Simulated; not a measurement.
# ZrSc3F2: one candidate of a structure search, part 2 of 3

Where does this trial cell of ZrSc3F2 go when cell and atoms are let free?

DFT PBE, scalar-relativistic, plane waves, PAW. Earlier steps stand in the parts before.

### Step 3. Rough relaxation on the coarse mesh

Contents of input.yaml:

```yaml
crystal:
  lattice:
    - [3.36289044, 0.0, 0.0]
    - [0.0, 3.36289044, 0.0]
    - [0.0, 0.0, 7.31905477]
  atoms:
    - { symbol: Zr, position: [0.5, 0.5, 0.62362391] }
    - { symbol: Sc, position: [0.5, 0.0, 0.99830878] }
    - { symbol: Sc, position: [0.0, 0.5, 0.99830878] }
    - { symbol: Sc, position: [0.0, 0.0, 0.37925726] }
    - { symbol: F, position: [0.5, 0.5, 0.26656356] }
    - { symbol: F, position: [0.0, 0.0, 0.73393774] }
basis:
  ecutwfc: 420
kpoints:
  mp_grid: { grid: [6, 6, 4] }
hamiltonian:
  xc: pbe
scf:
  occupations: { method: gaussian, width: 0.1 }
  lower_state_search: "off"
output:
  forces: true
  stress: true
  eigenvalues: true
relax:
  adjacent_minimum: "off"
  f_tol: 0.04
  max_steps: 70
  cell: { stress_tol: 0.4 }
```

Command:

```console
> dft run input.yaml --threads 1 --pin off --max-ram 2560MiB --backend cpu --events-out ev --progress --plain --runs-dir out
```

Log:

```text
Warning: RAYON_NUM_THREADS=1 ignored (pool sized by the plan → 1); use --threads N
Engine: dft, aarch64-unknown-linux-gnu
Pseudopotentials: kind: paw
Pseudopotential: Zr, paw, valence charge 12, recommended cutoff 420 eV (normal), Zr.paw
Pseudopotential: Sc, paw, valence charge 11, recommended cutoff 420 eV (normal), Sc.paw
Pseudopotential: F, paw, valence charge 7, recommended cutoff 420 eV (normal), F.paw
Functional definition: PBE
  parameter kappa = 0.804
  parameter beta = 0.06672455060314922
  exchange = pbe_x(kappa = kappa, mu = beta*pi^2/3)
  correlation = pbe_c(beta = beta)
Crystal: 6 atoms, lattice volume = 82.771 Å³
Basis set: ecut = 420 eV, 1649 PW (Γ), exchange–correlation on 48×48×100 points (8 copies of the dense FFT grid, shifted against one another)
Bands: 36, of which v1, the nominal top of the filled ones, is band 30 counted from 1 (29 counted from 0)
Symmetry: 8 space group operations
Space group: P4mm (ITA 99), of the structure as read, at distance tolerance 4.4e-5 Å
k-points: 30 of 144 (time reversal used)
Non-local potential: Zr, projectors of the file, l = 0: 3, l = 1: 2, l = 2: 2, l = 3: 2
Non-local potential: Sc, projectors of the file, l = 0: 3, l = 1: 2, l = 2: 3, l = 3: 1
Non-local potential: F, projectors of the file, l = 0: 2, l = 1: 2, l = 2: 1
PAW form: soft (Blöchl's): semilocal exchange-correlation on the pseudo side does not see the compensation charge
PAW one-centre angular grid: Zr, 590 points (default); XC on 64 Gauss nodes
PAW one-centre angular grid: Sc, 590 points (default); XC on 64 Gauss nodes
PAW one-centre angular grid: F, 110 points (default); XC on 64 Gauss nodes
Initial density: superposition of atomic densities (neutral atoms: chi_scale 0, normalization atom), corrected by the library's trained network
Initial wavefunctions: pseudopotential atomic-orbital guess
Functional: x = pbe(κ = 0.804, μ = 0.2195149727645171), c = pbe(β = 0.06672455060314922)
SCF iter   1: F=—  HF=-12204.558219 eV  |F-HF|=—  |Δ(HF+E_count)|=         —  Δρ=1.06e-2  dr2=1.29e-1  ethr=1.77e-3  ⟨swp⟩=4.5  Hψ=4168  notcnv=0
preconditioner: auto → Kerker (q_TF=auto, 2.579 Å⁻¹)  [metal: Δε(μ)=0.074 eV  Ē_g=6.277 eV  σ=0.100 eV  W_gap=0.40  n_scr=26 (ndim 8)  ℏωp=19.6 eV  f_vac=0.000  D(μ)=5.51/eV (n_scr^D=56)]
SCF iter   2: F=—  HF=-12204.546872 eV  |F-HF|=—  |Δ(HF+E_count)|=   1.13e-2  Δρ=6.09e-3  dr2=4.10e-2  ethr=2.19e-4  ⟨swp⟩=1.0  Hψ=1320  notcnv=0  defer=1
SCF iter   3: F=—  HF=-12204.542513 eV  |F-HF|=—  |Δ(HF+E_count)|=   4.36e-3  Δρ=1.28e-3  dr2=1.57e-3  ethr=6.95e-5  ⟨swp⟩=2.0  Hψ=1279  notcnv=0  defer=1
SCF iter   4: F=—  HF=-12204.542346 eV  |F-HF|=—  |Δ(HF+E_count)|=   1.66e-4  Δρ=4.19e-4  dr2=1.74e-4  ethr=2.66e-6  ⟨swp⟩=2.0  Hψ=1299  notcnv=0  defer=1
SCF iter   5: F=—  HF=-12204.542329 eV  |F-HF|=—  |Δ(HF+E_count)|=   1.68e-5  Δρ=1.22e-4  dr2=1.88e-5  ethr=2.95e-7  ⟨swp⟩=2.0  Hψ=1313  notcnv=0  defer=1
SCF iter   6: F=—  HF=-12204.542085 eV  |F-HF|=—  |Δ(HF+E_count)|=   2.45e-4  Δρ=5.00e-5  dr2=1.74e-6  ethr=3.18e-8  ⟨swp⟩=2.0  Hψ=1337  notcnv=0  defer=10
SCF iter   7: F=—  HF=-12204.542085 eV  |F-HF|=—  |Δ(HF+E_count)|=   2.31e-7  Δρ=1.14e-5  dr2=1.35e-7  ethr=2.95e-9  ⟨swp⟩=2.0  Hψ=1501  notcnv=0  defer=10
SCF iter   8: F=-12204.542085 eV  HF=-12204.542085 eV  |F-HF|=1.78e-10  |Δ(HF+E_count)|=   4.54e-9  Δρ=2.28e-6  dr2=3.67e-9  ethr=1.69e-10  ⟨swp⟩=6.6  Hψ=3469  notcnv=0
SCF 1 converged in 8 iterations: F = -12204.542085 eV  dr2 = 3.67e-9
relax step   1: F+E_penalty+E_count = -12204.54208468 eV  Δ(F+E_penalty+E_count) = +0.000e0 eV  max|allowed force component| = 9.216e-1 eV/Å  Δτ_max = 0.0000 Å  P = +25.537 GPa  Ω = 82.771 Å³  (8 SCF iters, dr2 threshold 1.00e-7 eV, accepted)
[... from here on, the SCF cycles and remarks between the steps are left out ...]
relax step   2: F+E_penalty+E_count = -12205.89706830 eV  Δ(F+E_penalty+E_count) = -1.355e0 eV  max|allowed force component| = 6.357e-1 eV/Å  Δτ_max = 0.0946 Å  P = +8.777 GPa  Ω = 95.018 Å³  energy of the carried Pulay correction = -2.359e-2 eV  (9 SCF iters, dr2 threshold 6.00e-7 eV, accepted)
relax step   3: F+E_penalty+E_count = -12206.28509002 eV  Δ(F+E_penalty+E_count) = -3.880e-1 eV  max|allowed force component| = 6.500e-1 eV/Å  Δτ_max = 0.1034 Å  P = -0.509 GPa  Ω = 105.742 Å³  energy of the carried Pulay correction = -4.175e-2 eV  (9 SCF iters, dr2 threshold 6.00e-7 eV, accepted)
relax step   4: F+E_penalty+E_count = -12206.46050736 eV  Δ(F+E_penalty+E_count) = -1.754e-1 eV  max|allowed force component| = 6.603e-1 eV/Å  Δτ_max = 0.0455 Å  P = -2.261 GPa  Ω = 107.473 Å³  energy of the carried Pulay correction = -4.450e-2 eV  (8 SCF iters, dr2 threshold 6.00e-7 eV, accepted)
relax step   5: F+E_penalty+E_count = -12206.70058076 eV  Δ(F+E_penalty+E_count) = -2.401e-1 eV  max|allowed force component| = 5.788e-1 eV/Å  Δτ_max = 0.1518 Å  P = -1.965 GPa  Ω = 106.804 Å³  energy of the carried Pulay correction = -4.344e-2 eV  (9 SCF iters, dr2 threshold 6.00e-7 eV, accepted)
relax step   6: F+E_penalty+E_count = -12206.84271318 eV  Δ(F+E_penalty+E_count) = -1.421e-1 eV  max|allowed force component| = 3.279e-1 eV/Å  Δτ_max = 0.1916 Å  P = -0.272 GPa  Ω = 106.459 Å³  energy of the carried Pulay correction = -4.290e-2 eV  (9 SCF iters, dr2 threshold 6.00e-7 eV, accepted)
relax step   7: F+E_penalty+E_count = -12206.93287068 eV  Δ(F+E_penalty+E_count) = -9.016e-2 eV  max|allowed force component| = 2.276e-1 eV/Å  Δτ_max = 0.1950 Å  P = +1.181 GPa  Ω = 107.445 Å³  energy of the carried Pulay correction = -4.445e-2 eV  (10 SCF iters, dr2 threshold 6.00e-7 eV, accepted)
relax step   8: F+E_penalty+E_count = -12206.98328538 eV  Δ(F+E_penalty+E_count) = -5.041e-2 eV  max|allowed force component| = 1.030e-1 eV/Å  Δτ_max = 0.1952 Å  P = +1.295 GPa  Ω = 109.885 Å³  energy of the carried Pulay correction = -4.824e-2 eV  (10 SCF iters, dr2 threshold 6.00e-7 eV, accepted)
relax step   9: F+E_penalty+E_count = -12206.99066354 eV  Δ(F+E_penalty+E_count) = -7.378e-3 eV  max|allowed force component| = 4.086e-2 eV/Å  Δτ_max = 0.0903 Å  P = -0.364 GPa  Ω = 112.960 Å³  energy of the carried Pulay correction = -5.288e-2 eV  (9 SCF iters, dr2 threshold 6.00e-7 eV, accepted)
relax step  10: F+E_penalty+E_count = -12206.99174057 eV  Δ(F+E_penalty+E_count) = -1.077e-3 eV  max|allowed force component| = 6.021e-2 eV/Å  Δτ_max = 0.0149 Å  P = +0.023 GPa  Ω = 112.701 Å³  energy of the carried Pulay correction = -5.249e-2 eV  (7 SCF iters, dr2 threshold 5.44e-7 eV, accepted)
relax step  11: F+E_penalty+E_count = -12206.99238482 eV  Δ(F+E_penalty+E_count) = -6.443e-4 eV  max|allowed force component| = 1.038e-2 eV/Å  Δτ_max = 0.0072 Å  P = +0.060 GPa  Ω = 112.661 Å³  energy of the carried Pulay correction = -5.243e-2 eV  (7 SCF iters, dr2 threshold 2.27e-7 eV, accepted)
relax step  12: F+E_penalty+E_count = -12207.33403544 eV  Δ(F+E_penalty+E_count) = -3.417e-1 eV  max|allowed force component| = 1.207e-2 eV/Å  Δτ_max = 0.0000 Å  P = +3.948 GPa  Ω = 112.661 Å³  stress off target by 4.62e0 GPa  SCF on the basis re-selected at this cell (its energy is not comparable with the rows above)  (7 SCF iters)
relax step  13: F+E_penalty+E_count = -12207.49508710 eV  Δ(F+E_penalty+E_count) = -1.611e-1 eV  max|allowed force component| = 1.039e-1 eV/Å  Δτ_max = 0.1964 Å  P = +2.187 GPa  Ω = 119.425 Å³  energy of the carried Pulay correction = -1.243e-2 eV  (9 SCF iters, dr2 threshold 6.00e-7 eV, accepted)
relax step  14: F+E_penalty+E_count = -12207.55745452 eV  Δ(F+E_penalty+E_count) = -6.237e-2 eV  max|allowed force component| = 1.927e-1 eV/Å  Δτ_max = 0.1957 Å  P = +0.183 GPa  Ω = 126.572 Å³  energy of the carried Pulay correction = -3.308e-2 eV  (9 SCF iters, dr2 threshold 6.00e-7 eV, accepted)
relax step  15: F+E_penalty+E_count = -12207.55091929 eV  Δ(F+E_penalty+E_count) = +6.535e-3 eV  max|allowed force component| = 2.420e-1 eV/Å  Δτ_max = 0.0896 Å  P = -0.926 GPa  Ω = 127.145 Å³  energy of the carried Pulay correction = -3.483e-2 eV  (8 SCF iters, dr2 threshold 6.00e-7 eV, rejected (line search))
relax step  16: F+E_penalty+E_count = -12207.56903361 eV  Δ(F+E_penalty+E_count) = -1.158e-2 eV  max|allowed force component| = 3.328e-2 eV/Å  Δτ_max = 0.0448 Å  P = +0.011 GPa  Ω = 126.105 Å³  energy of the carried Pulay correction = -3.151e-2 eV  (10 SCF iters, accepted)
relax step  17: F+E_penalty+E_count = -12207.61190042 eV  Δ(F+E_penalty+E_count) = -4.287e-2 eV  max|allowed force component| = 3.376e-2 eV/Å  Δτ_max = 0.0000 Å  P = +0.251 GPa  Ω = 126.105 Å³  stress off target by 5.34e-1 GPa  SCF on the basis re-selected at this cell (its energy is not comparable with the rows above)  (6 SCF iters)
relax step  18: F+E_penalty+E_count = -12207.62417529 eV  Δ(F+E_penalty+E_count) = -1.227e-2 eV  max|allowed force component| = 1.179e-1 eV/Å  Δτ_max = 0.0226 Å  P = +0.007 GPa  Ω = 125.877 Å³  energy of the carried Pulay correction = +5.945e-4 eV  (7 SCF iters, dr2 threshold 6.00e-7 eV, accepted)
relax step  19: F+E_penalty+E_count = -12207.64354073 eV  Δ(F+E_penalty+E_count) = -1.937e-2 eV  max|allowed force component| = 2.142e-1 eV/Å  Δτ_max = 0.0439 Å  P = -0.273 GPa  Ω = 125.673 Å³  energy of the carried Pulay correction = +1.140e-3 eV  (7 SCF iters, dr2 threshold 6.00e-7 eV, accepted)
relax step  20: F+E_penalty+E_count = -12207.72108466 eV  Δ(F+E_penalty+E_count) = -7.754e-2 eV  max|allowed force component| = 4.979e-1 eV/Å  Δτ_max = 0.0742 Å  P = -0.697 GPa  Ω = 125.283 Å³  energy of the carried Pulay correction = +2.094e-3 eV  (8 SCF iters, dr2 threshold 6.00e-7 eV, accepted)
relax step  21: F+E_penalty+E_count = -12208.09509410 eV  Δ(F+E_penalty+E_count) = -3.740e-1 eV  max|allowed force component| = 1.178e0 eV/Å  Δτ_max = 0.1298 Å  P = -1.621 GPa  Ω = 124.233 Å³  energy of the carried Pulay correction = +4.036e-3 eV  (9 SCF iters, dr2 threshold 6.00e-7 eV, accepted)
relax step  22: F+E_penalty+E_count = -12208.85030254 eV  Δ(F+E_penalty+E_count) = -7.552e-1 eV  max|allowed force component| = 1.418e0 eV/Å  Δτ_max = 0.1497 Å  P = -2.777 GPa  Ω = 122.094 Å³  energy of the carried Pulay correction = +6.934e-3 eV  (9 SCF iters, dr2 threshold 6.00e-7 eV, accepted)
relax step  23: F+E_penalty+E_count = -12209.67397629 eV  Δ(F+E_penalty+E_count) = -8.237e-1 eV  max|allowed force component| = 1.139e0 eV/Å  Δτ_max = 0.1809 Å  P = -2.379 GPa  Ω = 117.256 Å³  energy of the carried Pulay correction = +1.134e-2 eV  (9 SCF iters, dr2 threshold 6.00e-7 eV, accepted)
relax step  24: F+E_penalty+E_count = -12210.19381849 eV  Δ(F+E_penalty+E_count) = -5.198e-1 eV  max|allowed force component| = 8.267e-1 eV/Å  Δτ_max = 0.1398 Å  P = -0.621 GPa  Ω = 111.187 Å³  energy of the carried Pulay correction = +1.497e-2 eV  (8 SCF iters, dr2 threshold 6.00e-7 eV, accepted)
relax step  25: F+E_penalty+E_count = -12210.51082278 eV  Δ(F+E_penalty+E_count) = -3.170e-1 eV  max|allowed force component| = 4.506e-1 eV/Å  Δτ_max = 0.1639 Å  P = +0.071 GPa  Ω = 106.653 Å³  energy of the carried Pulay correction = +1.702e-2 eV  (8 SCF iters, dr2 threshold 6.00e-7 eV, accepted)
relax step  26: F+E_penalty+E_count = -12210.61234721 eV  Δ(F+E_penalty+E_count) = -1.015e-1 eV  max|allowed force component| = 3.409e-1 eV/Å  Δτ_max = 0.1951 Å  P = +0.671 GPa  Ω = 102.692 Å³  energy of the carried Pulay correction = +1.838e-2 eV  (8 SCF iters, dr2 threshold 6.00e-7 eV, accepted)
relax step  27: F+E_penalty+E_count = -12210.64205000 eV  Δ(F+E_penalty+E_count) = -2.970e-2 eV  max|allowed force component| = 2.465e-1 eV/Å  Δτ_max = 0.0691 Å  P = -0.205 GPa  Ω = 103.931 Å³  energy of the carried Pulay correction = +1.813e-2 eV  (6 SCF iters, dr2 threshold 6.00e-7 eV, accepted)
relax step  28: F+E_penalty+E_count = -12210.63162683 eV  Δ(F+E_penalty+E_count) = +1.042e-2 eV  max|allowed force component| = 6.577e-1 eV/Å  Δτ_max = 0.1789 Å  P = +0.646 GPa  Ω = 103.469 Å³  energy of the carried Pulay correction = +1.827e-2 eV  (7 SCF iters, dr2 threshold 6.00e-7 eV, rejected (line search))
relax step  29: F+E_penalty+E_count = -12210.66569437 eV  Δ(F+E_penalty+E_count) = -2.364e-2 eV  max|allowed force component| = 1.917e-1 eV/Å  Δτ_max = 0.0890 Å  P = -0.752 GPa  Ω = 105.212 Å³  energy of the carried Pulay correction = +1.772e-2 eV  (9 SCF iters, accepted)
relax step  30: F+E_penalty+E_count = -12210.67031420 eV  Δ(F+E_penalty+E_count) = -4.620e-3 eV  max|allowed force component| = 1.184e-1 eV/Å  Δτ_max = 0.1000 Å  P = +0.729 GPa  Ω = 104.099 Å³  energy of the carried Pulay correction = +1.783e-2 eV  (8 SCF iters, dr2 threshold 6.00e-7 eV, accepted)
relax step  31: F+E_penalty+E_count = -12210.67514849 eV  Δ(F+E_penalty+E_count) = -4.834e-3 eV  max|allowed force component| = 1.319e-2 eV/Å  Δτ_max = 0.0202 Å  P = +0.021 GPa  Ω = 104.699 Å³  energy of the carried Pulay correction = +1.777e-2 eV  (7 SCF iters, dr2 threshold 6.00e-7 eV, accepted)
relax step  32: F+E_penalty+E_count = -12210.73512794 eV  Δ(F+E_penalty+E_count) = -5.998e-2 eV  max|allowed force component| = 1.214e-2 eV/Å  Δτ_max = 0.0000 Å  P = +0.994 GPa  Ω = 104.699 Å³  stress off target by 1.50e0 GPa  SCF on the basis re-selected at this cell (its energy is not comparable with the rows above)  (6 SCF iters)
relax step  33: F+E_penalty+E_count = -12210.74358878 eV  Δ(F+E_penalty+E_count) = -8.461e-3 eV  max|allowed force component| = 1.301e-2 eV/Å  Δτ_max = 0.0165 Å  P = +0.384 GPa  Ω = 105.243 Å³  energy of the carried Pulay correction = -7.722e-4 eV  (6 SCF iters, dr2 threshold 6.00e-7 eV, accepted)
relax step  34: F+E_penalty+E_count = -12210.74344308 eV  Δ(F+E_penalty+E_count) = +1.457e-4 eV  max|allowed force component| = 1.297e-2 eV/Å  Δτ_max = 0.0117 Å  P = -0.111 GPa  Ω = 105.899 Å³  energy of the carried Pulay correction = -1.779e-3 eV  (6 SCF iters, dr2 threshold 5.86e-7 eV, accepted)
relax step  35: F+E_penalty+E_count = -12210.74572871 eV  Δ(F+E_penalty+E_count) = -2.286e-3 eV  max|allowed force component| = 1.292e-2 eV/Å  Δτ_max = 0.0000 Å  P = -0.069 GPa  Ω = 105.899 Å³  stress off target by 7.87e-2 GPa  SCF on the basis re-selected at this cell (its energy is not comparable with the rows above)  (6 SCF iters)
basis re-selected at this cell: Δ(F+E_penalty+E_count) = -2.286e-3 eV, ΔP = +0.042 GPa vs the last step (what re-selecting the basis moved, of the pressure what is left beyond the Pulay correction that the steps carried, after the strain that the cell walked since its last selection, with what the two solves' SCF thresholds leave and, on support functions, any second-order correction that the steps lacked; it is no measure of the basis error at this ecutwfc). The dense FFT grid was sized anew with the basis: this SCF ran on 32×32×36 points, the steps before it on 30×30×36, so part of this shift can come from that change (see relax.cell in the input reference). This SCF's stress stands 7.87e-2 GPa from its target on what of the cell is left free (relax.cell.stress_tol is 4.00e-1 GPa) and its largest allowed force component is 1.29e-2 eV/Å (relax.f_tol is 4.00e-2 eV/Å): within both
SCF converged after 6 iterations
Free energy (F): -12210.745729 eV
Harris-Foulkes:  -12210.745729 eV  (|F-HF|=1.82e-11)
Internal energy: -12210.716794 eV  (E = F + TS)
E sigma→0 (E₀):  -12210.731261 eV
Entropy (-TS):   -0.028935 eV (-4.822 meV/atom)
Fermi energy:    11.334574 eV
--- Per-component energies (eV) ---
  E_band       = -626.151920
  E_kinetic    = 1531.473159
  E_local      = -4319.795583  (includes V_loc(G=0)·N_el)
  E_nonlocal   = 478.117965
  E_hartree    = 1514.813811
  E_xc         = -634.887997
  E_vxc        = -783.906192  (∫ρ·V_xc dr)
  E_paw        = -6222.175958  (= ΣΔE_a)
  E_vpaw       = -561.672983  (= ΣTr[D̂ρ^β])
  E_aug_tail   = 0.004182  (compensation charges beyond the density's cutoff)
  E_ewald      = -4558.266372
  E_smearing   = -0.028935  (= −TS)
  E_closure    = -0.000000  (closes the sum)
  Σ components = -12210.745729   (vs F -12210.745729, Δ=0.00e0)
--- Forces (eV/Å), atoms counted from 1 ---
  atom   1  Zr     0.00000000     0.00000000    -0.01290366
  atom   2  Sc     0.00000000    -0.00000000     0.00373818
  atom   3  Sc    -0.00000000     0.00000000     0.00373818
  atom   4  Sc     0.00000000     0.00000000    -0.00604595
  atom   5  F      0.00000000     0.00000000     0.00467366
  atom   6  F      0.00000000     0.00000000     0.00687509
  max |Σ_I F_I| component: 7.55e-5 eV/Å
--- Stress (GPa, compression-positive) ---
       -0.063503       0.000000       0.000000
        0.000000      -0.063503       0.000000
        0.000000       0.000000      -0.078697
  P = ⅓ Tr σ = -0.0686 GPa (-0.686 kbar)
--- Band table (eV; the first three rows and the last of 30) ---
  k-point 0: bands = ["-38.5880", "-38.5256", "-38.2453", "-37.5546", "-17.4586", "-17.4586", "-17.3148", "-17.1956", "-17.1956", "-17.0354", "-16.9642", "-16.8419", "-16.8419", "-15.7687", "-15.7361", "-15.4848", "-15.4848", "-15.4196", "2.4761", "2.4761", "2.6372", "2.9432", "3.1166", "3.1166", "7.1658", "9.5587", "10.0831", "10.2686", "10.2686", "11.3974", "11.8369", "12.2342", "12.8362", "12.8362", "13.4173", "13.7783"]
[... 3 lines left out ...]
--- Relaxed structure (31 steps of the walk, 29 accepted, 4 SCFs on fresh bases) ---
  F+E_penalty+E_count = -12210.74572871 eV   max|allowed force component| = 1.292e-2 eV/Å   (the final SCF, on the basis selected at the relaxed cell)
  cell:  # Å, volume = 105.8992 Å³
    - [4.515795171099466, 5.0528760303873396e-33, 1.0848822065243405e-32]
    - [5.201490031281085e-33, 4.515795171099466, 0.0]
    - [2.361156995810455e-32, 0.0, 5.1930715773830185]
  atoms:
    - { symbol: Zr, position: [0.5, 0.5, 0.5239820309495463] }
    - { symbol: Sc, position: [0.5, 5.540207248269129e-66, 0.9469585571281699] }
    - { symbol: Sc, position: [1.46158009008412e-34, 0.5, 0.9469585571281699] }
    - { symbol: Sc, position: [-9.240765549144153e-34, 0.0, 0.4889749059136369] }
    - { symbol: F, position: [0.5, 0.5, 0.032564333070191784] }
    - { symbol: F, position: [6.7232684143869904e-34, 1.0542197943230523e-81, 1.0605616458102864] }
```

It took 7.2 min on 1 thread of Arm Neoverse V2, shared host; peak memory 0.42 GiB.

Relaxation path:

| step | E - E(step 1) (eV/cell) | largest force component (eV/Å) | pressure (GPa) | volume (Å³) |
| --- | --- | --- | --- | --- |
| 1 | 0.0000 | 0.9216 | 25.54 | 82.77 |
| 2 | -1.3550 | 0.6358 | 8.78 | 95.02 |
| 3 | -1.7430 | 0.6500 | -0.51 | 105.74 |
| 4 | -1.9184 | 0.6603 | -2.26 | 107.47 |
| 5 | -2.1585 | 0.5788 | -1.96 | 106.80 |
| 6 | -2.3006 | 0.3279 | -0.27 | 106.46 |
| 7 | -2.3908 | 0.2276 | 1.18 | 107.44 |
| 8 | -2.4412 | 0.1030 | 1.29 | 109.89 |
| 9 | -2.4486 | 0.0409 | -0.36 | 112.96 |
| 10 | -2.4497 | 0.0602 | 0.02 | 112.70 |
| 11 | -2.4503 | 0.0104 | 0.06 | 112.66 |
| 12 | -2.7920 | 0.0121 | 3.95 | 112.66 |
| 13 | -2.9530 | 0.1039 | 2.19 | 119.42 |
| 14 | -3.0154 | 0.1927 | 0.18 | 126.57 |
| 15 | -3.0088 | 0.2420 | -0.93 | 127.14 |
| 16 | -3.0269 | 0.0333 | 0.01 | 126.11 |
| 17 | -3.0698 | 0.0338 | 0.25 | 126.11 |
| 18 | -3.0821 | 0.1179 | 0.01 | 125.88 |
| 19 | -3.1015 | 0.2142 | -0.27 | 125.67 |
| 20 | -3.1790 | 0.4979 | -0.70 | 125.28 |
| 21 | -3.5530 | 1.1782 | -1.62 | 124.23 |
| 22 | -4.3082 | 1.4181 | -2.78 | 122.09 |
| 23 | -5.1319 | 1.1394 | -2.38 | 117.26 |
| 24 | -5.6517 | 0.8267 | -0.62 | 111.19 |
| 25 | -5.9687 | 0.4506 | 0.07 | 106.65 |
| 26 | -6.0703 | 0.3409 | 0.67 | 102.69 |
| 27 | -6.1000 | 0.2465 | -0.20 | 103.93 |
| 28 | -6.0895 | 0.6577 | 0.65 | 103.47 |
| 29 | -6.1236 | 0.1917 | -0.75 | 105.21 |
| 30 | -6.1282 | 0.1184 | 0.73 | 104.10 |
| 31 | -6.1331 | 0.0132 | 0.02 | 104.70 |
| 32 | -6.1930 | 0.0121 | 0.99 | 104.70 |
| 33 | -6.2015 | 0.0130 | 0.38 | 105.24 |
| 34 | -6.2014 | 0.0130 | -0.11 | 105.90 |
| 35 | -6.2036 | 0.0129 | -0.07 | 105.90 |

Step 1 is the start. Steps 12, 17, 32, 35 each repeat the geometry before them on a plane-wave basis chosen anew, so the energy can jump there without any move. Steps 15, 28 were tried and not accepted.

|  | before | after | change |
| --- | --- | --- | --- |
| a (Å) | 3.363 | 4.516 | +34.3 % |
| b (Å) | 3.363 | 4.516 | +34.3 % |
| c (Å) | 7.319 | 5.193 | -29.0 % |
| volume (Å³/atom) | 13.80 | 17.65 | +27.9 % |
| shortest distance (Å) | 2.378 | 2.225 | -6.4 % |
| space group (0.01 Å) | P4mm | P4mm | same |

Forces and stress were held to the start's 8 operations: a distortion of lower symmetry was not tested.

[end of part 2 of 3]
